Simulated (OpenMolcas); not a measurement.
# Pt³⁺ among point charges: CASSCF and CASPT2 levels and susceptibility, part 2 of 2

How does a field of 6 point charges split the states of Pt³⁺, and what χT follows?

OpenMolcas 26.06; ANO-RCC-VDZP, DKH2, active space 7 electrons in 5 orbitals (5d), orbitals: per spin and parity. Surroundings: 6 point charges of -1.5 e arranged as a trigonal antiprism (D3d), 2.32 Å from the ion, with a polar angle of 56.4° against the regular 54.74°.

### Step 5. State interaction with spin-orbit coupling

Input file a.inp:

```
&RASSI
NrOfJobIphs=2 10 40
1 2 3 4 5 6 7 8 9 10
1 2 3 4 5 6 7 8 9 10 11 12 13 14 15 16 17 18 19 20 21 22 23 24 25 26 27
28 29 30 31 32 33 34 35 36 37 38 39 40
IphNames
JOB001
JOB002
EJob
SpinOrbit
DIPRint=1.0
SOCoupling=1000.0
Subsets=2
Property=9
'ANGMOM' 1 'ANGMOM' 2 'ANGMOM' 3 'MLTPL  1' 1 'MLTPL  1' 2 'MLTPL  1' 3
'AMFI' 1 'AMFI' 2 'AMFI' 3
SOProperty=3
'ANGMOM' 1 'ANGMOM' 2 'ANGMOM' 3
```

Log:

```text
SPIN-FREE ENERGIES:
  (Shifted by EMIN (a.u.) =     -18400.1018855706)

 SF State       Relative EMIN(au)   Rel lowest level(eV)    D:o, cm**(-1)      L_eff

     1             0.0000000000        0.0000000000              0.0000         3.0
     2             0.0000000048        0.0000001294              0.0010         3.0
     3             0.0003004221        0.0081749011             65.9350         3.0
     4             0.0168808113        0.4593502774           3704.9098         3.0
     5             0.0168808254        0.4593506607           3704.9129         3.0
     6             0.0187425063        0.5100095784           4113.5047         3.0
     7             0.0380050840        1.0341710189           8341.1518         3.0
    11             0.0587832320        1.5995732295          12901.4282         4.0
    12             0.0587832405        1.5995734629          12901.4300         4.0
    13             0.0712730521        1.9394385499          15642.6268         4.2
    14             0.0712730575        1.9394386962          15642.6280         4.2
    15             0.0717047689        1.9511861633          15737.3777         4.2
    16             0.0722732141        1.9666543453          15862.1370         4.0
    17             0.0722732165        1.9666544084          15862.1375         4.0
    18             0.0729300818        1.9845286236          16006.3028         3.9
     8             0.0735606176        2.0016863791          16144.6894         1.1
     9             0.0735606460        2.0016871496          16144.6957         1.1
    10             0.0789854261        2.1493029363          17335.2973         1.0
    19             0.0826675991        2.2494999696          18143.4408         4.0
    20             0.0897229607        2.4414861386          19691.9137         2.7
    21             0.0909759640        2.4755820965          19966.9162         2.9
    22             0.0909759716        2.4755823030          19966.9178         2.9
    23             0.0965140369        2.6262807355          21182.3827         4.7
    24             0.0965140420        2.6262808738          21182.3838         4.7
    25             0.0981971400        2.6720803036          21551.7811         4.4
    26             0.0992431015        2.7005423672          21781.3431         4.7
    27             0.1004543129        2.7335011093          22047.1733         4.5
    28             0.1004543145        2.7335011513          22047.1736         4.5
    29             0.1057254110        2.8769349936          23204.0456         4.5
    30             0.1057254118        2.8769350179          23204.0458         4.5
    31             0.1137735171        3.0959351175          24970.4007         3.1
    32             0.1140734965        3.1040979728          25036.2386         3.9
    33             0.1140735112        3.1040983739          25036.2418         3.9
    34             0.1148344743        3.1248052355          25203.2539         3.0
    35             0.1148344952        3.1248058033          25203.2585         3.0
    36             0.1168178038        3.1787743788          25638.5444         4.3
    37             0.1170335504        3.1846451446          25685.8953         3.1
    38             0.1170335569        3.1846453213          25685.8968         3.1
    39             0.1579598574        4.2983066907          34668.1815         3.0
    40             0.1595059974        4.3403793043          35007.5200         3.0
Eigenvalues of complex Hamiltonian:
   -----------------------------------
  (Shifted by EMIN (a.u.) =     -18400.1018855706)

 SO State       Relative EMIN(au)   Rel lowest level(eV)    D:o, cm**(-1)     J-value

     1            -0.0464566964        0.0000000000              0.0000         3.7
     2            -0.0464566964        0.0000000000              0.0000         3.7
     3            -0.0432138691        0.0882418246            711.7183         3.6
     4            -0.0432138691        0.0882418246            711.7183         3.6
     5            -0.0432071949        0.0884234387            713.1831         3.6
     6            -0.0432071949        0.0884234387            713.1831         3.6
     7            -0.0354805453        0.2986762862           2408.9867         4.0
     8            -0.0354805453        0.2986762862           2408.9867         4.0
     9            -0.0351356914        0.3080602388           2484.6734         2.7
    10            -0.0351356914        0.3080602388           2484.6734         2.7
    11             0.0028972171        1.3429884024          10831.9320         2.9
    12             0.0028972171        1.3429884024          10831.9320         2.9
    13             0.0046348822        1.3902726793          11213.3054         1.8
    14             0.0046348822        1.3902726793          11213.3054         1.8
    15             0.0048298100        1.3955769350          11256.0871         2.7
    16             0.0048298100        1.3955769350          11256.0871         2.7
    17             0.0105686661        1.5517391640          12515.6204         2.8
    18             0.0105686661        1.5517391640          12515.6204         2.8
    19             0.0130867751        1.6202604021          13068.2815         2.1
    20             0.0130867751        1.6202604021          13068.2815         2.1
    21             0.0147885810        1.6665688985          13441.7847         2.0
    22             0.0147885810        1.6665688985          13441.7847         2.0
    23             0.0181744655        1.7587035102          14184.9004         2.0
    24             0.0181744655        1.7587035102          14184.9004         2.0
    25             0.0252849762        1.9521903616          15745.4771         1.8
    26             0.0252849762        1.9521903616          15745.4771         1.8
    27             0.0267743018        1.9927169756          16072.3463         1.8
    28             0.0267743018        1.9927169756          16072.3463         1.8
    29             0.0447542169        2.4819753920          20018.4816         2.3
    30             0.0447542169        2.4819753920          20018.4816         2.3
    31             0.0456163890        2.5054362892          20207.7065         2.7
    32             0.0456163890        2.5054362892          20207.7065         2.7
    33             0.0479046520        2.5677030962          20709.9221         3.7
    34             0.0479046520        2.5677030962          20709.9221         3.7
    35             0.0491975813        2.6028854967          20993.6873         2.0
    36             0.0491975813        2.6028854967          20993.6873         2.0
    37             0.0506756981        2.6431071023          21318.0965         1.8
    38             0.0506756981        2.6431071023          21318.0965         1.8
    39             0.0545776033        2.7492833533          22174.4657         3.5
    40             0.0545776033        2.7492833533          22174.4657         3.5
    41             0.0555910203        2.7768598353          22396.8850         3.2
Weights of the five most important spin-orbit-free states for each spin-orbit state.

 SO State  Total energy (au)           Spin-free states, spin, and weights
 -------------------------------------------------------------------------------------------------------
    1        -0.046457       3 1.5  0.2747    1 1.5  0.2623    2 1.5  0.2623   19 0.5  0.0634    4 1.5  0.0320
    2        -0.046457       3 1.5  0.2747    1 1.5  0.2623    2 1.5  0.2623   19 0.5  0.0634    4 1.5  0.0320
    3        -0.043214       1 1.5  0.2767    2 1.5  0.2767    4 1.5  0.1089    5 1.5  0.1088    6 1.5  0.0830
    4        -0.043214       1 1.5  0.2767    2 1.5  0.2767    4 1.5  0.1089    5 1.5  0.1088    6 1.5  0.0830
    5        -0.043207       3 1.5  0.3484    2 1.5  0.1111    1 1.5  0.1111    5 1.5  0.0985    4 1.5  0.0985
    6        -0.043207       3 1.5  0.3484    2 1.5  0.1111    1 1.5  0.1111    5 1.5  0.0985    4 1.5  0.0985
    7        -0.035481       4 1.5  0.1964    5 1.5  0.1964    7 1.5  0.1285    2 1.5  0.0952    1 1.5  0.0952
    8        -0.035481       4 1.5  0.1964    5 1.5  0.1964    7 1.5  0.1285    2 1.5  0.0952    1 1.5  0.0952
    9        -0.035136       6 1.5  0.2733    7 1.5  0.1362    3 1.5  0.1142    2 1.5  0.0797    1 1.5  0.0797
   10        -0.035136       6 1.5  0.2733    7 1.5  0.1362    3 1.5  0.1142    2 1.5  0.0797    1 1.5  0.0797
   11         0.002897       1 1.5  0.2924    2 1.5  0.2924    3 1.5  0.1080    4 1.5  0.0969    5 1.5  0.0969
   12         0.002897       1 1.5  0.2924    2 1.5  0.2924    3 1.5  0.1080    4 1.5  0.0969    5 1.5  0.0969
```

These steps: 11 s of run time, 1 thread of Arm Neoverse V1, shared host.

States without spin-orbit coupling:

| state | degeneracy | E (cm-1) | free-ion L (%) |
| --- | --- | --- | --- |
| 4E | 2 | 0 | F (98) |
| 4A2 | 1 | 66 | F (99) |
| 4E | 2 | 3705 | F (100) |
| 4A1 | 1 | 4114 | F (100) |
| 4A2 | 1 | 8341 | F (99) |
| 2E | 2 | 12901 | G (61) |
| 2E | 2 | 15643 | G (77) |
| 2A2 | 1 | 15737 | G (78) |
| 2E | 2 | 15862 | G (83) |
| 2A1 | 1 | 16006 | G (87) |
| 4E | 2 | 16145 | P (98) |
| 4A2 | 1 | 17335 | P (99) |
| 2A1 | 1 | 18143 | G (100) |
| 2A2 | 1 | 19692 | P (70) |
| 2E | 2 | 19967 | P (64) |
| 2E | 2 | 21182 | H (80) |
| 2A1 | 1 | 21552 | H (66) |
| 2A2 | 1 | 21781 | H (84) |
| 2E | 2 | 22047 | H (73) |
| 2E | 2 | 23204 | H (71) |
| 2A1 | 1 | 24970 | D (70) |
| 2E | 2 | 25036 | H (53) |
| 2E | 2 | 25203 | D (66) |
| 2A2 | 1 | 25639 | H (66) |

With spin-orbit coupling:

| E (cm-1) | Degeneracy | Label | 2S+1 | g |
| --- | --- | --- | --- | --- |
| 0.0 | 2 | E1/2 | 4 | 3.94 5.30 5.30 |
| 711.7 | 2 | E1/2 | 4 | 2.09 4.55 4.56 |
| 713.2 | 2 | E3/2 | 4 | 0.00 0.00 6.09 |
| 2409 | 2 | E1/2 | 4 | 2.06 5.39 5.39 |
| 2485 | 2 | E3/2 | 4 | 0.00 0.00 8.52 |
| 10832 | 2 | E1/2 | 4 | 0.34 2.74 2.74 |
| 11213 | 2 | E1/2 | 4 | 1.70 1.70 4.44 |
| 11256 | 2 | E3/2 | 4 | 0.00 0.00 2.38 |
| 12516 | 2 | E1/2 | 4 | 2.89 2.89 3.01 |
| 13068 | 2 | E3/2 | 4 | 0.00 0.00 2.31 |
| 13442 | 2 | E1/2 | 4 | 0.14 0.14 1.64 |
| 14185 | 2 | E1/2 | 4 | 0.36 0.39 0.39 |
| 15745 | 2 | E1/2 | 4 | 0.15 0.54 0.54 |
| 16072 | 2 | E3/2 | 4 | 0.00 0.00 0.59 |
| 20018 | 2 | E1/2 | 4 | 0.35 0.82 0.82 |
| 20208 | 2 | E3/2 | 2 | 0.00 0.00 5.44 |
| 20710 | 2 | E1/2 | 2 | 1.02 3.73 3.73 |
| 20994 | 2 | E3/2 | 4 | 0.00 0.00 1.79 |
| 21318 | 2 | E1/2 | 4 | 1.41 1.41 3.98 |
| 22174 | 2 | E1/2 | 2 | 0.62 2.92 2.92 |
| 22397 | 2 | E3/2 | 2 | 0.00 0.00 3.79 |
| 23186 | 2 | E1/2 | 4 | 1.59 2.91 2.91 |
| 23208 | 2 | E3/2 | 4 | 0.00 0.00 4.05 |
| 23609 | 2 | E1/2 | 2 | 3.38 3.38 3.38 |

The table of states holds 24 of 33 computed; the rest, higher up, is left out. Principal g values are given for doublets only; a zero marks a field direction without first-order Zeeman splitting.

Powder χT (cm³ K/mol): 2.25 at 2 K, 2.27 at 5 K, 2.30 at 10 K, 2.35 at 20 K, 2.52 at 50 K, 2.80 at 100 K, 3.07 at 150 K, 3.34 at 200 K, 3.58 at 250 K, 3.79 at 300 K.

Orbitals of the lowest block (energies include the constant potential of the surroundings):

| shell | space | energy (hartree) | mean occupation | ⟨r²⟩ (bohr²) |
| --- | --- | --- | --- | --- |
| 1s | inactive | -2889.4552 | 2.000 | 0.000375 |
| 2s | inactive | -512.8603 | 2.000 | 0.00612 |
| 2p | inactive | -446.6260 | 6.000 | 0.00512 |
| 3s | inactive | -122.3646 | 2.000 | 0.0398 |
| 3p | inactive | -102.6163 | 6.000 | 0.0407 |
| 3d | inactive | -80.1090 | 10.000 | 0.0340 |
| 4s | inactive | -27.0157 | 2.000 | 0.195 |
| 4p | inactive | -20.3883 | 6.000 | 0.220 |
| 4d | inactive | -11.9621 | 10.000 | 0.253 |
| 4f | inactive | -2.6031 | 14.000 | 0.318 |
| 5s | inactive | -3.6504 | 2.000 | 1.05 |
| 5p | inactive | -1.7949 | 6.000 | 1.36 |
| 5d | RAS2 |  | 7.000 | 2.63 |

### Step 6. CASPT2: IPEA 0.25, imaginary shift 0.1 (closed shells correlated: 5s 5p)

Input file a.inp:

```
>>> COPY JOB001 $Project.JobIph
&CASPT2
Multistate=10 1 2 3 4 5 6 7 8 9 10
NoMult
Frozen=14 16
IPEA=0.25
Imaginary=0.1
MaxIter=60
WThr=0.0 0.3 0.05
PrWF=0.5
NoMix
>>> COPY JOB002 $Project.JobIph
&CASPT2
Multistate=40 1 2 3 4 5 6 7 8 9 10 11 12 13 14 15 16 17 18 19 20 21 22
23 24 25 26 27 28 29 30 31 32 33 34 35 36 37 38 39 40
NoMult
Frozen=14 16
IPEA=0.25
Imaginary=0.1
MaxIter=60
WThr=0.0 0.3 0.05
PrWF=0.5
NoMix
```

Log:

```text
Orbital specifications:
      -----------------------

      Symmetry species                           1   2
                                                ag  au
      Frozen orbitals                           14  16
      Inactive orbitals                          1   3
      Active orbitals                            5   0
      Secondary orbitals                         7  13
      Deleted orbitals                           0   0
      Number of basis functions                 27  32
Type of calculation                        SS-CASPT2
      Fock operator                              state-specific
      IPEA shift                                 0.25
      Real shift                                 0.00
      Imaginary shift                            0.10
      The input orbitals will be transformed to quasi-canonical
Reference energy:      -18400.1018855706
      E2 (Non-variational):      -0.2449801298
      Shift correction:          -0.0001343221
      E2 (Variational):          -0.2451144519
      Total energy:          -18400.3470000225
      Residual norm:              0.0000007282
      Reference weight:           0.94966
      Contributions to the CASPT2 correlation energy
      Active & Virtual Only:         -0.1053399912
      One Inactive Excited:          -0.1020820924
      Two Inactive Excited:          -0.0375580463
Reference energy:      -18400.1018855658
      E2 (Non-variational):      -0.2449554040
      Shift correction:          -0.0001349249
      E2 (Variational):          -0.2450903288
      Total energy:          -18400.3469758946
      Residual norm:              0.0000007045
      Reference weight:           0.94965
      Contributions to the CASPT2 correlation energy
      Active & Virtual Only:         -0.1053261454
      One Inactive Excited:          -0.1020852196
      Two Inactive Excited:          -0.0375440389
::    CASPT2 Root  1     Total energy: -18400.34700002
::    CASPT2 Root  2     Total energy: -18400.34697589
::    CASPT2 Root  3     Total energy: -18400.34623782
::    CASPT2 Root  4     Total energy: -18400.32963438
::    CASPT2 Root  5     Total energy: -18400.32967940
::    CASPT2 Root  6     Total energy: -18400.32816837
::    CASPT2 Root  7     Total energy: -18400.30569321
::    CASPT2 Root  8     Total energy: -18400.28190694
::    CASPT2 Root  9     Total energy: -18400.28177016
::    CASPT2 Root 10     Total energy: -18400.27554555
Orbital specifications:
      -----------------------

      Symmetry species                           1   2
                                                ag  au
      Frozen orbitals                           14  16
      Inactive orbitals                          1   3
      Active orbitals                            5   0
      Secondary orbitals                         7  13
      Deleted orbitals                           0   0
      Number of basis functions                 27  32
Type of calculation                        SS-CASPT2
      Fock operator                              state-specific
      IPEA shift                                 0.25
      Real shift                                 0.00
      Imaginary shift                            0.10
      The input orbitals will be transformed to quasi-canonical
Reference energy:      -18400.0431023386
      E2 (Non-variational):      -0.2492065318
      Shift correction:          -0.0001313993
      E2 (Variational):          -0.2493379312
      Total energy:          -18400.2924402698
      Residual norm:              0.0000002713
      Reference weight:           0.94920
      Contributions to the CASPT2 correlation energy
      Active & Virtual Only:         -0.1078505660
      One Inactive Excited:          -0.1027389788
      Two Inactive Excited:          -0.0386169871
Reference energy:      -18400.0431023300
      E2 (Non-variational):      -0.2493892060
      Shift correction:          -0.0001324728
      E2 (Variational):          -0.2495216789
      Total energy:          -18400.2926240089
      Residual norm:              0.0000002775
      Reference weight:           0.94909
      Contributions to the CASPT2 correlation energy
      Active & Virtual Only:         -0.1078854074
      One Inactive Excited:          -0.1028898897
      Two Inactive Excited:          -0.0386139090
::    CASPT2 Root  1     Total energy: -18400.29244027
::    CASPT2 Root  2     Total energy: -18400.29262401
::    CASPT2 Root  3     Total energy: -18400.28134141
::    CASPT2 Root  4     Total energy: -18400.28132588
::    CASPT2 Root  5     Total energy: -18400.28066779
::    CASPT2 Root  6     Total energy: -18400.28075449
::    CASPT2 Root  7     Total energy: -18400.28073923
::    CASPT2 Root  8     Total energy: -18400.28058235
::    CASPT2 Root  9     Total energy: -18400.26980982
::    CASPT2 Root 10     Total energy: -18400.26872964
::    CASPT2 Root 11     Total energy: -18400.26686180
::    CASPT2 Root 12     Total energy: -18400.26670129
::    CASPT2 Root 13     Total energy: -18400.25472656
::    CASPT2 Root 14     Total energy: -18400.25477321
::    CASPT2 Root 15     Total energy: -18400.25479379
::    CASPT2 Root 16     Total energy: -18400.25243872
::    CASPT2 Root 17     Total energy: -18400.25193071
::    CASPT2 Root 18     Total energy: -18400.25186569
::    CASPT2 Root 19     Total energy: -18400.24643944
::    CASPT2 Root 20     Total energy: -18400.24606355
::    CASPT2 Root 21     Total energy: -18400.24188946
::    CASPT2 Root 22     Total energy: -18400.23823803
::    CASPT2 Root 23     Total energy: -18400.23822581
::    CASPT2 Root 24     Total energy: -18400.23821616
::    CASPT2 Root 25     Total energy: -18400.23792610
::    CASPT2 Root 26     Total energy: -18400.23362159
::    CASPT2 Root 27     Total energy: -18400.23616145
::    CASPT2 Root 28     Total energy: -18400.23612747
::    CASPT2 Root 29     Total energy: -18400.20357069
::    CASPT2 Root 30     Total energy: -18400.20195190
```

This run: 4.1 s of run time, 1 thread of Arm Neoverse V1, shared host.

SS-CASPT2: lowest energy less the reference's lowest, -0.2451 hartree; reference weights 0.943 to 0.951.

States without spin-orbit coupling:

| state | degeneracy | E (cm-1) | free-ion L (%) |
| --- | --- | --- | --- |
| 4E | 2 | 0 | F (98) |
| 4A2 | 1 | 165 | F (99) |
| 4E | 2 | 3804 | F (100) |
| 4A1 | 1 | 4130 | F (100) |
| 4A2 | 1 | 9063 | F (99) |
| 2E | 2 | 11952 | G (61) |
| 4E | 2 | 14299 | P (98) |
| 2E | 2 | 14409 | G (77) |
| 2E | 2 | 14538 | G (83) |
| 2A2 | 1 | 14556 | G (78) |
| 2A1 | 1 | 14574 | G (87) |
| 4A2 | 1 | 15680 | P (99) |
| 2A1 | 1 | 16939 | G (100) |
| 2A2 | 1 | 17176 | P (70) |
| 2E | 2 | 17603 | P (64) |
| 2A1 | 1 | 20234 | H (66) |
| 2E | 2 | 20244 | H (80) |
| 2A2 | 1 | 20751 | H (84) |
| 2E | 2 | 20870 | H (73) |
| 2E | 2 | 22109 | H (71) |
| 2A1 | 1 | 23066 | D (70) |
| 2E | 2 | 23869 | H (53) |
| 2E | 2 | 23904 | D (66) |
| 2E | 2 | 24327 | D (66) |

With spin-orbit coupling:

| E (cm-1) | Degeneracy | Label | 2S+1 | g |
| --- | --- | --- | --- | --- |
| 0 | 2 | E1/2 | 4 | 3.98 5.27 5.27 |
| 680 | 2 | E1/2 | 4 | 2.10 4.53 4.53 |
| 720 | 2 | E3/2 | 4 | 0.00 0.00 6.03 |
| 2410 | 2 | E1/2 | 4 | 2.02 5.35 5.35 |
| 2470 | 2 | E3/2 | 4 | 0.00 0.00 8.46 |
| 10800 | 2 | E1/2 | 4 | 0.80 2.11 2.11 |
| 10980 | 2 | E3/2 | 4 | 0.00 0.00 1.45 |
| 11030 | 2 | E1/2 | 4 | 0.29 0.29 4.39 |
| 12620 | 2 | E3/2 | 4 | 0.00 0.00 1.25 |
| 12630 | 2 | E1/2 | 4 | 2.76 2.76 3.19 |
| 12940 | 2 | E1/2 | 4 | 0.11 0.11 1.10 |
| 13760 | 2 | E1/2 | 4 | 0.74 0.74 1.09 |
| 14810 | 2 | E1/2 | 4 | 0.44 0.44 0.97 |
| 15210 | 2 | E3/2 | 4 | 0.00 0.00 0.75 |
| 19340 | 2 | E1/2 | 4 | 0.97 0.97 0.98 |
| 19550 | 2 | E3/2 | 2 | 0.00 0.00 5.97 |
| 19810 | 2 | E1/2 | 4 | 1.56 2.89 2.89 |
| 19960 | 2 | E1/2 | 4 | 0.42 2.51 2.51 |
| 20170 | 2 | E3/2 | 4 | 0.00 0.00 1.88 |
| 21310 | 2 | E1/2 | 2 | 0.78 2.73 2.73 |
| 21590 | 2 | E3/2 | 2 | 0.00 0.00 4.42 |
| 21920 | 2 | E1/2 | 4 | 1.44 2.74 2.74 |
| 22050 | 2 | E3/2 | 4 | 0.00 0.00 3.27 |
| 22390 | 2 | E1/2 | 2 | 3.14 3.29 3.29 |

Powder χT (cm³ K/mol): 2.24 at 2 K, 2.26 at 5 K, 2.29 at 10 K, 2.34 at 20 K, 2.51 at 50 K, 2.79 at 100 K, 3.07 at 150 K, 3.33 at 200 K, 3.57 at 250 K, 3.78 at 300 K.

### Step 7. The methods side by side

A. CASSCF
B. SS-CASPT2, IPEA 0.25, imaginary shift 0.1 (closed shells correlated: 5s 5p)

| method | ground state | first state of that spin (cm-1) | first gap with spin-orbit (cm-1) | χT at 300 K |
| --- | --- | --- | --- | --- |
| A | 4E | 4A2 65.93 | 711.7 | 3.79 |
| B | 4E | 4A2 164.6 | 684.9 | 3.78 |

### Step 8. What came out

What follows sums up all 2 parts.

| quantity | value |
| --- | --- |
| method | SS-CASPT2, IPEA 0.25, imaginary shift 0.1 (closed shells correlated: 5s 5p) |
| spin-free ground state | 4E, 2-fold in its orbital part |
| first state of the same spin within the active space | 4A2 at 165 cm⁻¹ |
| lowest level | 2-fold E1/2, g = 3.98, 5.27, 5.27 |
| next level | 684.9 cm⁻¹ |
| χT at 300 K | 3.78 cm³ K/mol |
| effective moment at 300 K | 5.50 μB |

Cost by method:

| method | time of its own steps | time with the reference |
| --- | --- | --- |
| A. CASSCF | 11 s | 11 s |
| B. SS-CASPT2, IPEA 0.25, imaginary shift 0.1, +5s 5p | 4.1 s | 15 s |

Times are of one thread on a shared host.

In words: The spin-free ground state (4E) comes to 98 % from free-ion F terms and keeps the highest spin of the shell. χT at 300 K is 3.78, against 1.88 cm³ K/mol for the spin alone, so orbital moment adds to it. An active space of the d shell alone favours high spin; real ions in strong fields can be low spin. CASPT2 does not keep the components of a term degenerate, and the means are used. The field of point charges can differ much from that of real complexes. With metal d orbitals alone active, the gaps between spin states are rough; where two lie within a few thousand cm-1, their order is open. This is an electrostatic model: the charges have no orbitals.
